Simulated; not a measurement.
# In2Ge2O7: a trial structure relaxed, part 2 of 3

Where does In2Ge2O7 go from the start given, structure reported for this formula (C2/m, No. 12)?

DFT PBE, scalar-relativistic, plane waves, PAW. The steps go on from the part before.

## Step 3: Rough relaxation on the coarse mesh

File input.yaml:

```yaml
crystal:
  lattice:
    - [3.295, -4.36, 0.0]
    - [3.295, 4.36, 0.0]
    - [-1.02085, 0.0, 4.8027]
  atoms:
    - { symbol: In, position: [0.307, 0.693, 0.5] }
    - { symbol: In, position: [0.693, 0.307, 0.5] }
    - { symbol: Ge, position: [0.768, 0.768, 0.092] }
    - { symbol: Ge, position: [0.232, 0.232, 0.908] }
    - { symbol: O, position: [0.0, 0.0, 0.0] }
    - { symbol: O, position: [0.59, 0.59, 0.782] }
    - { symbol: O, position: [0.41, 0.41, 0.218] }
    - { symbol: O, position: [0.922, 0.598, 0.289] }
    - { symbol: O, position: [0.402, 0.078, 0.711] }
    - { symbol: O, position: [0.078, 0.402, 0.711] }
    - { symbol: O, position: [0.598, 0.922, 0.289] }
basis:
  ecutwfc: 420
kpoints:
  mp_grid: { grid: [4, 4, 4] }
hamiltonian:
  xc: pbe
scf:
  occupations: { method: gaussian, width: 0.1 }
  lower_state_search: "off"
output:
  forces: true
  stress: true
  eigenvalues: true
relax:
  adjacent_minimum: "off"
  f_tol: 0.04
  max_steps: 70
  cell: { stress_tol: 0.4 }
```

Started as:

```
> dft run input.yaml --threads 1 --pin off --max-ram 2560MiB --backend cpu --events-out ev --progress --plain --runs-dir out
```

Standard output:

```text
Warning: RAYON_NUM_THREADS=1 ignored (pool sized by the plan → 1); use --threads N
Engine: dft, x86_64-unknown-linux-gnu
Pseudopotentials: kind: paw
Pseudopotential: In, paw, valence charge 13, recommended cutoff 420 eV (normal), In.paw
Pseudopotential: Ge, paw, valence charge 14, recommended cutoff 420 eV (normal), Ge.paw
Pseudopotential: O, paw, valence charge 6, recommended cutoff 420 eV (normal), O.paw
Functional definition: PBE
  parameter kappa = 0.804
  parameter beta = 0.06672455060314922
  exchange = pbe_x(kappa = kappa, mu = beta*pi^2/3)
  correlation = pbe_c(beta = beta)
Crystal: 11 atoms, lattice volume = 137.993 Å³
Basis set: ecut = 420 eV, 2693 PW (Γ), exchange–correlation on 80×80×72 points (8 copies of the dense FFT grid, shifted against one another)
Bands: 59, of which v1, the nominal top of the filled ones, is band 48 counted from 1 (47 counted from 0)
Symmetry: 4 space group operations
Space group: C2/m (ITA 12), of the structure as read, at distance tolerance 5.2e-5 Å
k-points: 24 of 64
Non-local potential: In, projectors of the file, l = 0: 2, l = 1: 2, l = 2: 2, l = 3: 2
Non-local potential: Ge, projectors of the file, l = 0: 2, l = 1: 2, l = 2: 3, l = 3: 1
Non-local potential: O, projectors of the file, l = 0: 2, l = 1: 2, l = 2: 1
PAW form: soft (Blöchl's): semilocal exchange-correlation on the pseudo side does not see the compensation charge
PAW one-centre angular grid: In, 590 points (default); XC on 64 Gauss nodes
PAW one-centre angular grid: Ge, 590 points (default); XC on 64 Gauss nodes
PAW one-centre angular grid: O, 110 points (default); XC on 64 Gauss nodes
Initial density: superposition of atomic densities (neutral atoms: chi_scale 0, normalization atom), corrected by the library's trained network
Initial wavefunctions: pseudopotential atomic-orbital guess
Functional: x = pbe(κ = 0.804, μ = 0.2195149727645171), c = pbe(β = 0.06672455060314922)
SCF iter   1: F=—  HF=-23757.323540 eV  |F-HF|=—  |Δ(HF+E_count)|=         —  Δρ=1.52e-3  dr2=1.48e-3  ethr=1.77e-3  ⟨swp⟩=5.8  Hψ=5260  notcnv=0  defer=30
preconditioner: auto → Resta (q_TF=auto, 2.568 Å⁻¹)  ε∞=3.5  [insulator: Δε(μ)=2.336 eV  Ē_g=19.415 eV  σ=0.100 eV  W_gap=1.00  n_scr=38 (ndim 8)  ℏωp=31.0 eV  f_vac=0.106  D(μ)=0.00/eV (n_scr^D=0)  ε∞_Penn≈3.5]
SCF iter   2: F=—  HF=-23757.325833 eV  |F-HF|=—  |Δ(HF+E_count)|=   2.29e-3  Δρ=7.94e-4  dr2=2.98e-4  ethr=1.54e-6  ⟨swp⟩=2.0  Hψ=2784  notcnv=0  defer=42
SCF iter   3: F=—  HF=-23757.326291 eV  |F-HF|=—  |Δ(HF+E_count)|=   4.58e-4  Δρ=3.55e-4  dr2=7.56e-5  ethr=3.11e-7  ⟨swp⟩=2.1  Hψ=1848  notcnv=0  defer=42
SCF iter   4: F=—  HF=-23757.326485 eV  |F-HF|=—  |Δ(HF+E_count)|=   1.94e-4  Δρ=5.77e-5  dr2=4.33e-6  ethr=7.87e-8  ⟨swp⟩=2.0  Hψ=2192  notcnv=0  defer=42
SCF iter   5: F=—  HF=-23757.326487 eV  |F-HF|=—  |Δ(HF+E_count)|=   2.42e-6  Δρ=2.90e-5  dr2=1.22e-6  ethr=4.51e-9  ⟨swp⟩=2.0  Hψ=2432  notcnv=0  defer=42
SCF iter   6: F=—  HF=-23757.326488 eV  |F-HF|=—  |Δ(HF+E_count)|=   8.41e-7  Δρ=1.87e-5  dr2=4.48e-7  ethr=1.27e-9  ⟨swp⟩=2.0  Hψ=2192  notcnv=0  defer=42
SCF iter   7: F=-23757.326488 eV  HF=-23757.326488 eV  |F-HF|=1.85e-8  |Δ(HF+E_count)|=   5.71e-8  Δρ=3.91e-6  dr2=2.39e-8  ethr=1.04e-10  ⟨swp⟩=8.8  Hψ=7036  notcnv=0
SCF 1 converged in 7 iterations: F = -23757.326488 eV  dr2 = 2.39e-8
relax step   1: F+E_penalty+E_count = -23757.32648836 eV  Δ(F+E_penalty+E_count) = +0.000e0 eV  max|allowed force component| = 1.437e0 eV/Å  Δτ_max = 0.0000 Å  P = +15.306 GPa  Ω = 137.993 Å³  (7 SCF iters, dr2 threshold 1.00e-7 eV, accepted)
Crystal: 11 atoms, lattice volume = 145.670 Å³
Basis set: ecut = 420 eV, 2849 PW (Γ), exchange–correlation on 80×80×72 points (8 copies of the dense FFT grid, shifted against one another)
Initial density: handed on by an earlier stage of this run
Initial wavefunctions: those handed on with the density
iter 1 solved again at ethr=1.47e-4 eV; its pass at ethr=3.10e-3 eV (dr2=1.41e-1 eV) is discarded
SCF iter   1: F=—  HF=-23757.831058 eV  |F-HF|=—  |Δ(HF+E_count)|=         —  Δρ=1.07e-2  dr2=1.38e-1  ethr=1.47e-4  ⟨swp⟩=2.1  Hψ=6040  notcnv=0
preconditioner: auto → Resta (q_TF=auto, 2.545 Å⁻¹)  ε∞=3.5  [insulator: Δε(μ)=1.879 eV  Ē_g=18.908 eV  σ=0.100 eV  W_gap=1.00  n_scr=38 (ndim 8)  ℏωp=30.1 eV  f_vac=0.129  D(μ)=0.00/eV (n_scr^D=0)  ε∞_Penn≈3.5]
SCF iter   2: F=—  HF=-23757.794874 eV  |F-HF|=—  |Δ(HF+E_count)|=   3.62e-2  Δρ=3.44e-3  dr2=1.40e-2  ethr=1.44e-4  ⟨swp⟩=2.0  Hψ=2176  notcnv=0
SCF iter   3: F=—  HF=-23757.793194 eV  |F-HF|=—  |Δ(HF+E_count)|=   1.68e-3  Δρ=1.63e-3  dr2=4.55e-3  ethr=1.46e-5  ⟨swp⟩=2.0  Hψ=2114  notcnv=0
SCF iter   4: F=—  HF=-23757.792939 eV  |F-HF|=—  |Δ(HF+E_count)|=   2.55e-4  Δρ=5.48e-4  dr2=4.81e-4  ethr=4.74e-6  ⟨swp⟩=2.0  Hψ=1853  notcnv=0
SCF iter   5: F=—  HF=-23757.792990 eV  |F-HF|=—  |Δ(HF+E_count)|=   5.11e-5  Δρ=2.81e-4  dr2=1.01e-4  ethr=5.01e-7  ⟨swp⟩=2.0  Hψ=2568  notcnv=0
SCF iter   6: F=—  HF=-23757.793029 eV  |F-HF|=—  |Δ(HF+E_count)|=   3.86e-5  Δρ=1.05e-4  dr2=1.41e-5  ethr=1.05e-7  ⟨swp⟩=2.0  Hψ=1920  notcnv=0
SCF iter   7: F=—  HF=-23757.793045 eV  |F-HF|=—  |Δ(HF+E_count)|=   1.65e-5  Δρ=4.27e-5  dr2=2.40e-6  ethr=1.47e-8  ⟨swp⟩=2.0  Hψ=2568  notcnv=0
SCF iter   8: F=-23757.793047 eV  HF=-23757.793047 eV  |F-HF|=4.60e-7  |Δ(HF+E_count)|=   1.40e-6  Δρ=1.38e-5  dr2=2.13e-7  ethr=1.15e-9  ⟨swp⟩=6.4  Hψ=6001  notcnv=0
SCF 2 converged in 8 iterations: F = -23757.793047 eV  dr2 = 2.13e-7
relax step   2: F+E_penalty+E_count = -23757.79304701 eV  Δ(F+E_penalty+E_count) = -4.666e-1 eV  max|allowed force component| = 7.341e-1 eV/Å  Δτ_max = 0.0465 Å  P = +3.993 GPa  Ω = 145.670 Å³  energy of the carried Pulay correction = -3.216e-2 eV  (8 SCF iters, dr2 threshold 1.10e-6 eV, accepted)
Crystal: 11 atoms, lattice volume = 147.680 Å³
Basis set: ecut = 420 eV, 2907 PW (Γ), exchange–correlation on 80×80×72 points (8 copies of the dense FFT grid, shifted against one another)
iter 1 solved again at ethr=2.98e-5 eV; its pass at ethr=3.10e-3 eV (dr2=2.86e-2 eV) is discarded
SCF iter   1: F=—  HF=-23757.881190 eV  |F-HF|=—  |Δ(HF+E_count)|=         —  Δρ=5.80e-3  dr2=2.86e-2  ethr=2.98e-5  ⟨swp⟩=2.2  Hψ=5906  notcnv=0
preconditioner: auto → Resta (q_TF=auto, 2.539 Å⁻¹)  ε∞=3.5  [insulator: Δε(μ)=1.779 eV  Ē_g=18.798 eV  σ=0.100 eV  W_gap=1.00  n_scr=38 (ndim 8)  ℏωp=29.9 eV  f_vac=0.121  D(μ)=0.00/eV (n_scr^D=0)  ε∞_Penn≈3.5]
SCF iter   2: F=—  HF=-23757.874460 eV  |F-HF|=—  |Δ(HF+E_count)|=   6.73e-3  Δρ=2.11e-3  dr2=2.99e-3  ethr=2.98e-5  ⟨swp⟩=2.0  Hψ=2187  notcnv=0
SCF iter   3: F=—  HF=-23757.874332 eV  |F-HF|=—  |Δ(HF+E_count)|=   1.29e-4  Δρ=9.76e-4  dr2=8.08e-4  ethr=3.11e-6  ⟨swp⟩=2.3  Hψ=2540  notcnv=0
SCF iter   4: F=—  HF=-23757.874384 eV  |F-HF|=—  |Δ(HF+E_count)|=   5.24e-5  Δρ=2.00e-4  dr2=6.91e-5  ethr=8.42e-7  ⟨swp⟩=2.7  Hψ=2599  notcnv=0
SCF iter   5: F=—  HF=-23757.874394 eV  |F-HF|=—  |Δ(HF+E_count)|=   9.52e-6  Δρ=1.32e-4  dr2=2.50e-5  ethr=7.19e-8  ⟨swp⟩=2.0  Hψ=2568  notcnv=0
SCF iter   6: F=—  HF=-23757.874397 eV  |F-HF|=—  |Δ(HF+E_count)|=   3.35e-6  Δρ=3.87e-5  dr2=2.41e-6  ethr=2.60e-8  ⟨swp⟩=2.0  Hψ=1904  notcnv=0
SCF iter   7: F=-23757.874399 eV  HF=-23757.874399 eV  |F-HF|=3.89e-7  |Δ(HF+E_count)|=   1.65e-6  Δρ=1.45e-5  dr2=3.22e-7  ethr=1.15e-9  ⟨swp⟩=6.7  Hψ=6231  notcnv=0
SCF 3 converged in 7 iterations: F = -23757.874399 eV  dr2 = 3.22e-7
relax step   3: F+E_penalty+E_count = -23757.87439896 eV  Δ(F+E_penalty+E_count) = -8.135e-2 eV  max|allowed force component| = 1.636e-1 eV/Å  Δτ_max = 0.0239 Å  P = +0.426 GPa  Ω = 147.680 Å³  energy of the carried Pulay correction = -4.029e-2 eV  (7 SCF iters, dr2 threshold 1.10e-6 eV, accepted)
[... 11 lines left out ...]
relax step   4: F+E_penalty+E_count = -23757.87972222 eV  Δ(F+E_penalty+E_count) = -5.323e-3 eV  max|allowed force component| = 4.136e-2 eV/Å  Δτ_max = 0.0121 Å  P = +0.020 GPa  Ω = 147.687 Å³  energy of the carried Pulay correction = -4.032e-2 eV  (6 SCF iters, dr2 threshold 1.10e-6 eV, accepted)
[... 11 lines left out ...]
relax step   5: F+E_penalty+E_count = -23757.88002674 eV  Δ(F+E_penalty+E_count) = -3.045e-4 eV  max|allowed force component| = 4.071e-2 eV/Å  Δτ_max = 0.0028 Å  P = -0.000 GPa  Ω = 147.665 Å³  energy of the carried Pulay correction = -4.023e-2 eV  (6 SCF iters, dr2 threshold 1.07e-7 eV, accepted)
[... 9 lines left out ...]
relax step   6: F+E_penalty+E_count = -23757.88006486 eV  Δ(F+E_penalty+E_count) = -3.812e-5 eV  max|allowed force component| = 6.543e-3 eV/Å  Δτ_max = 0.0014 Å  P = +0.006 GPa  Ω = 147.677 Å³  energy of the carried Pulay correction = -4.028e-2 eV  (5 SCF iters, dr2 threshold 1.04e-7 eV, accepted)
[... 11 lines left out ...]
relax step   7: F+E_penalty+E_count = -23757.93653385 eV  Δ(F+E_penalty+E_count) = -5.647e-2 eV  max|allowed force component| = 4.921e-3 eV/Å  Δτ_max = 0.0000 Å  P = +0.557 GPa  Ω = 147.677 Å³  stress off target by 6.03e-1 GPa  SCF on the basis re-selected at this cell (its energy is not comparable with the rows above)  (7 SCF iters)
[... 11 lines left out ...]
relax step   8: F+E_penalty+E_count = -23757.93532272 eV  Δ(F+E_penalty+E_count) = +1.211e-3 eV  max|allowed force component| = 1.717e-2 eV/Å  Δτ_max = 0.0042 Å  P = +0.024 GPa  Ω = 148.275 Å³  energy of the carried Pulay correction = -2.366e-3 eV  (5 SCF iters, dr2 threshold 9.09e-7 eV, accepted)
iter 1 solved again at ethr=1.59e-7 eV; its pass at ethr=3.10e-3 eV (dr2=1.52e-4 eV) is discarded
SCF iter   1: F=—  HF=-23757.936164 eV  |F-HF|=—  |Δ(HF+E_count)|=         —  Δρ=2.02e-4  dr2=2.17e-6  ethr=1.59e-7  ⟨swp⟩=3.1  Hψ=8728  notcnv=0
preconditioner: auto → Resta (q_TF=auto, 2.538 Å⁻¹)  ε∞=3.5  [insulator: Δε(μ)=1.781 eV  Ē_g=18.777 eV  σ=0.100 eV  W_gap=1.00  n_scr=38 (ndim 8)  ℏωp=29.9 eV  f_vac=0.119  D(μ)=0.00/eV (n_scr^D=0)  ε∞_Penn≈3.5]
SCF iter   2: F=—  HF=-23757.937311 eV  |F-HF|=—  |Δ(HF+E_count)|=   1.15e-3  Δρ=1.02e-4  dr2=5.72e-7  ethr=2.26e-9  ⟨swp⟩=2.0  Hψ=2158  notcnv=0
SCF iter   3: F=—  HF=-23757.937640 eV  |F-HF|=—  |Δ(HF+E_count)|=   3.29e-4  Δρ=3.71e-5  dr2=1.27e-7  ethr=5.96e-10  ⟨swp⟩=2.0  Hψ=1918  notcnv=0
SCF iter   4: F=—  HF=-23757.937689 eV  |F-HF|=—  |Δ(HF+E_count)|=   4.90e-5  Δρ=4.06e-6  dr2=1.90e-8  ethr=1.32e-10  ⟨swp⟩=2.0  Hψ=2106  notcnv=0
SCF iter   5: F=—  HF=-23757.937689 eV  |F-HF|=—  |Δ(HF+E_count)|=   1.15e-7  Δρ=2.39e-6  dr2=8.00e-9  ethr=7.33e-12  ⟨swp⟩=6.0  Hψ=5306  notcnv=0
SCF iter   6: F=-23757.937689 eV  HF=-23757.937689 eV  |F-HF|=5.67e-9  |Δ(HF+E_count)|=   3.74e-8  Δρ=9.53e-7  dr2=1.53e-9  ethr=7.33e-12  ⟨swp⟩=4.0  Hψ=4205  notcnv=0
SCF 9 converged in 6 iterations: F = -23757.937689 eV  dr2 = 1.53e-9
relax step   9: F+E_penalty+E_count = -23757.93768877 eV  Δ(F+E_penalty+E_count) = -2.366e-3 eV  max|allowed force component| = 1.742e-2 eV/Å  Δτ_max = 0.0000 Å  P = +0.034 GPa  Ω = 148.275 Å³  stress off target by 5.47e-2 GPa  SCF on the basis re-selected at this cell (its energy is not comparable with the rows above)  (6 SCF iters)
basis re-selected at this cell: Δ(F+E_penalty+E_count) = -2.366e-3 eV, ΔP = +0.010 GPa vs the last step (what re-selecting the basis moved, of the pressure what is left beyond the Pulay correction that the steps carried, after the strain that the cell walked since its last selection, with what the two solves' SCF thresholds leave and, on support functions, any second-order correction that the steps lacked; it is no measure of the basis error at this ecutwfc). This SCF's stress stands 5.47e-2 GPa from its target on what of the cell is left free (relax.cell.stress_tol is 4.00e-1 GPa) and its largest allowed force component is 1.74e-2 eV/Å (relax.f_tol is 4.00e-2 eV/Å): within both
SCF converged after 6 iterations
Free energy (F): -23757.937689 eV
Harris-Foulkes:  -23757.937689 eV  (|F-HF|=5.67e-9)
Internal energy: -23757.937689 eV  (E = F + TS)
E sigma→0 (E₀):  -23757.937689 eV
Fermi energy:    6.951868 eV
--- Per-component energies (eV) ---
  E_band       = -466.431416
  E_kinetic    = 1937.689070
  E_local      = -10199.238612  (includes V_loc(G=0)·N_el)
  E_nonlocal   = 1930.985875
  E_hartree    = 4182.901161
  E_xc         = -1089.533515
  E_vxc        = -977.025249  (∫ρ·V_xc dr)
  E_paw        = -13483.442473  (= ΣΔE_a)
  E_vpaw       = -1524.665567  (= ΣTr[D̂ρ^β])
  E_aug_tail   = 0.017563  (compensation charges beyond the density's cutoff)
  E_ewald      = -7037.316757
  E_smearing   = -0.000000  (= −TS)
  E_closure    = -0.000000  (closes the sum)
  Σ components = -23757.937689   (vs F -23757.937689, Δ=0.00e0)
--- Forces (eV/Å), atoms counted from 1 ---
  atom   1  In     0.00000000    -0.00356411     0.00000000
  atom   2  In     0.00000000     0.00356411    -0.00000000
  atom   3  Ge     0.00180225     0.00000000     0.01742384
  atom   4  Ge    -0.00180225    -0.00000000    -0.01742384
  atom   5  O      0.00000000     0.00000000     0.00000000
  atom   6  O     -0.00423624     0.00000000    -0.00251293
  atom   7  O      0.00423624    -0.00000000     0.00251293
  atom   8  O     -0.00237025     0.00434502    -0.00181967
  atom   9  O      0.00237025     0.00434502     0.00181967
  atom  10  O      0.00237025    -0.00434502     0.00181967
  atom  11  O     -0.00237025    -0.00434502    -0.00181967
  max |Σ_I F_I| component: 4.34e-19 eV/Å
--- Stress (GPa, compression-positive) ---
        0.053443       0.000000       0.004896
        0.000000       0.012568      -0.000000
        0.004896      -0.000000       0.036200
  P = ⅓ Tr σ = 0.0341 GPa (0.341 kbar)
--- Band table (eV; the first three rows and the last of 24) ---
  k-point 0: bands = ["-17.3390", "-17.2051", "-17.1787", "-17.1737", "-17.1732", "-17.1710", "-16.9959", "-16.9848", "-16.9701", "-16.9652", "-12.3542", "-11.0817", "-10.6303", "-10.5904", "-10.4746", "-10.3919", "-10.3529", "-6.2366", "-6.1577", "-6.1359", "-6.0603", "-6.0561", "-6.0443", "-6.0405", "-6.0252", "-5.9426", "-5.7379", "-1.3030", "-0.9027", "0.8454", "1.9003", "1.9438", "2.1556", "3.0666", "3.1308", "3.3563", "3.7995", "4.1189", "4.4794", "4.4965", "4.9970", "5.1604", "5.1948", "5.5239", "5.5448", "5.6169", "5.6943", "6.0617", "7.8420", "12.2776", "13.1185", "13.2425", "13.7611", "14.0042", "14.0185", "15.9218", "16.1391", "16.6793", "16.7705"]
  k-point 1: bands = ["-17.3387", "-17.2054", "-17.1785", "-17.1752", "-17.1738", "-17.1705", "-16.9958", "-16.9849", "-16.9698", "-16.9650", "-12.2197", "-11.1621", "-10.7288", "-10.6064", "-10.5581", "-10.4203", "-10.2353", "-6.2230", "-6.1692", "-6.1339", "-6.1313", "-6.0603", "-6.0492", "-6.0448", "-6.0245", "-5.8078", "-5.7275", "-1.5573", "-0.3490", "0.9390", "1.6145", "1.7630", "2.2443", "2.7376", "2.9160", "3.5145", "3.6384", "4.1690", "4.3185", "4.8031", "4.9281", "5.1903", "5.2675", "5.2805", "5.6167", "5.6975", "5.7466", "6.0056", "8.9574", "12.2123", "12.3619", "13.0087", "13.8921", "14.2762", "14.5673", "15.6974", "15.8415", "16.1329", "16.3667"]
  k-point 2: bands = ["-17.3383", "-17.2057", "-17.1783", "-17.1766", "-17.1743", "-17.1702", "-16.9957", "-16.9849", "-16.9695", "-16.9648", "-12.0255", "-11.3270", "-10.8745", "-10.5713", "-10.5346", "-10.4600", "-10.1906", "-6.2336", "-6.1827", "-6.1355", "-6.1329", "-6.0654", "-6.0518", "-6.0406", "-6.0240", "-5.7190", "-5.7170", "-1.7640", "0.6426", "1.1776", "1.1799", "1.4099", "1.6548", "2.7102", "2.9589", "3.3545", "3.4211", "4.0230", "4.5199", "4.8878", "5.0704", "5.1907", "5.3165", "5.4154", "5.5225", "5.8074", "5.9101", "5.9450", "10.2247", "11.1821", "12.5121", "12.6280", "14.1160", "14.8103", "14.9318", "15.1354", "15.5327", "16.2632", "16.3347"]
  k-point 23: bands = ["-17.3381", "-17.2068", "-17.1777", "-17.1762", "-17.1747", "-17.1712", "-16.9953", "-16.9851", "-16.9697", "-16.9645", "-12.0659", "-11.2360", "-10.7270", "-10.7025", "-10.4520", "-10.3777", "-10.3482", "-6.2181", "-6.2161", "-6.1930", "-6.1819", "-6.1166", "-6.0226", "-6.0144", "-5.9242", "-5.9111", "-5.8633", "-1.4740", "0.2572", "0.5819", "0.8425", "2.7763", "2.8591", "2.9406", "3.0770", "3.5155", "3.7708", "3.7921", "4.1837", "4.2983", "4.7790", "5.1620", "5.1849", "5.2421", "5.3082", "5.6720", "5.8307", "5.9491", "10.5614", "10.9804", "11.4622", "13.9737", "14.2012", "14.2988", "14.3511", "14.7711", "15.8016", "15.8497", "16.7489"]
--- Relaxed structure (7 steps of the walk, 7 accepted, 2 SCFs on fresh bases) ---
  F+E_penalty+E_count = -23757.93768877 eV   max|allowed force component| = 1.742e-2 eV/Å   (the final SCF, on the basis selected at the relaxed cell)
  cell:  # Å, volume = 148.2752 Å³
    - [3.382207675445394, -4.482414027609451, -0.01357468346026028]
    - [3.382207675445394, 4.482414027609451, -0.01357468346026028]
    - [-1.0676545789781557, 0.0, 4.894480315952904]
  atoms:
    - { symbol: In, position: [0.3076604303555297, 0.6923395696444703, 0.5] }
    - { symbol: In, position: [0.6923395696444703, 0.3076604303555297, 0.5] }
    - { symbol: Ge, position: [0.7662308642959541, 0.7662308642959541, 0.09450483860483676] }
    - { symbol: Ge, position: [0.23376913570404598, 0.23376913570404598, 0.9054951613951635] }
    - { symbol: O, position: [1.244272184980543e-19, 1.1764530332404155e-19, 4.1045176197688215e-21] }
    - { symbol: O, position: [0.5899455889247619, 0.5899455889247619, 0.7738530534077371] }
    - { symbol: O, position: [0.4100544110752381, 0.4100544110752381, 0.22614694659226317] }
    - { symbol: O, position: [0.9259958723783086, 0.5950564904340285, 0.28928934021977565] }
    - { symbol: O, position: [0.40494350956597136, 0.07400412762169145, 0.7107106597802243] }
    - { symbol: O, position: [0.07400412762169145, 0.40494350956597136, 0.7107106597802243] }
    - { symbol: O, position: [0.5950564904340285, 0.9259958723783086, 0.28928934021977565] }
```

Wall time 1.8 min (1 thread of Intel Xeon Platinum 8259CL at 2.50GHz (Skylake/Cascade Lake), shared host); peak memory 0.57 GiB.

Relaxation path:

| step | energy from step 1 (eV/cell) | largest force component (eV/Å) | pressure (GPa) | volume (Å³) |
| --- | --- | --- | --- | --- |
| 1 | 0.0000 | 1.4366 | 15.31 | 137.99 |
| 2 | -0.4666 | 0.7341 | 3.99 | 145.67 |
| 3 | -0.5479 | 0.1636 | 0.43 | 147.68 |
| 4 | -0.5532 | 0.0414 | 0.02 | 147.69 |
| 5 | -0.5535 | 0.0407 | 0.00 | 147.67 |
| 6 | -0.5536 | 0.0065 | 0.01 | 147.68 |
| 7 | -0.6100 | 0.0049 | 0.56 | 147.68 |
| 8 | -0.6088 | 0.0172 | 0.02 | 148.28 |
| 9 | -0.6112 | 0.0174 | 0.03 | 148.28 |

Step 1 is the start. Steps 7, 9 each repeat the geometry before them on a plane-wave basis chosen anew, so the energy can jump there without any move.

Lengths and angles in the start's conventional setting:

|  | before | after | change |
| --- | --- | --- | --- |
| a (Å) | 6.590 | 6.764 | +2.6 % |
| b (Å) | 8.720 | 8.965 | +2.8 % |
| c (Å) | 4.910 | 5.010 | +2.0 % |
| β (°) | 102.00 | 102.54 | +0.5 % |
| volume (Å³/atom) | 12.54 | 13.48 | +7.5 % |
| shortest distance (Å) | 1.682 | 1.746 | +3.8 % |
| space group (0.01 Å) | C2/m | C2/m | same |

The run keeps the 4 symmetry operations of the start, so it could not have lowered the symmetry.

[end of part 2 of 3]
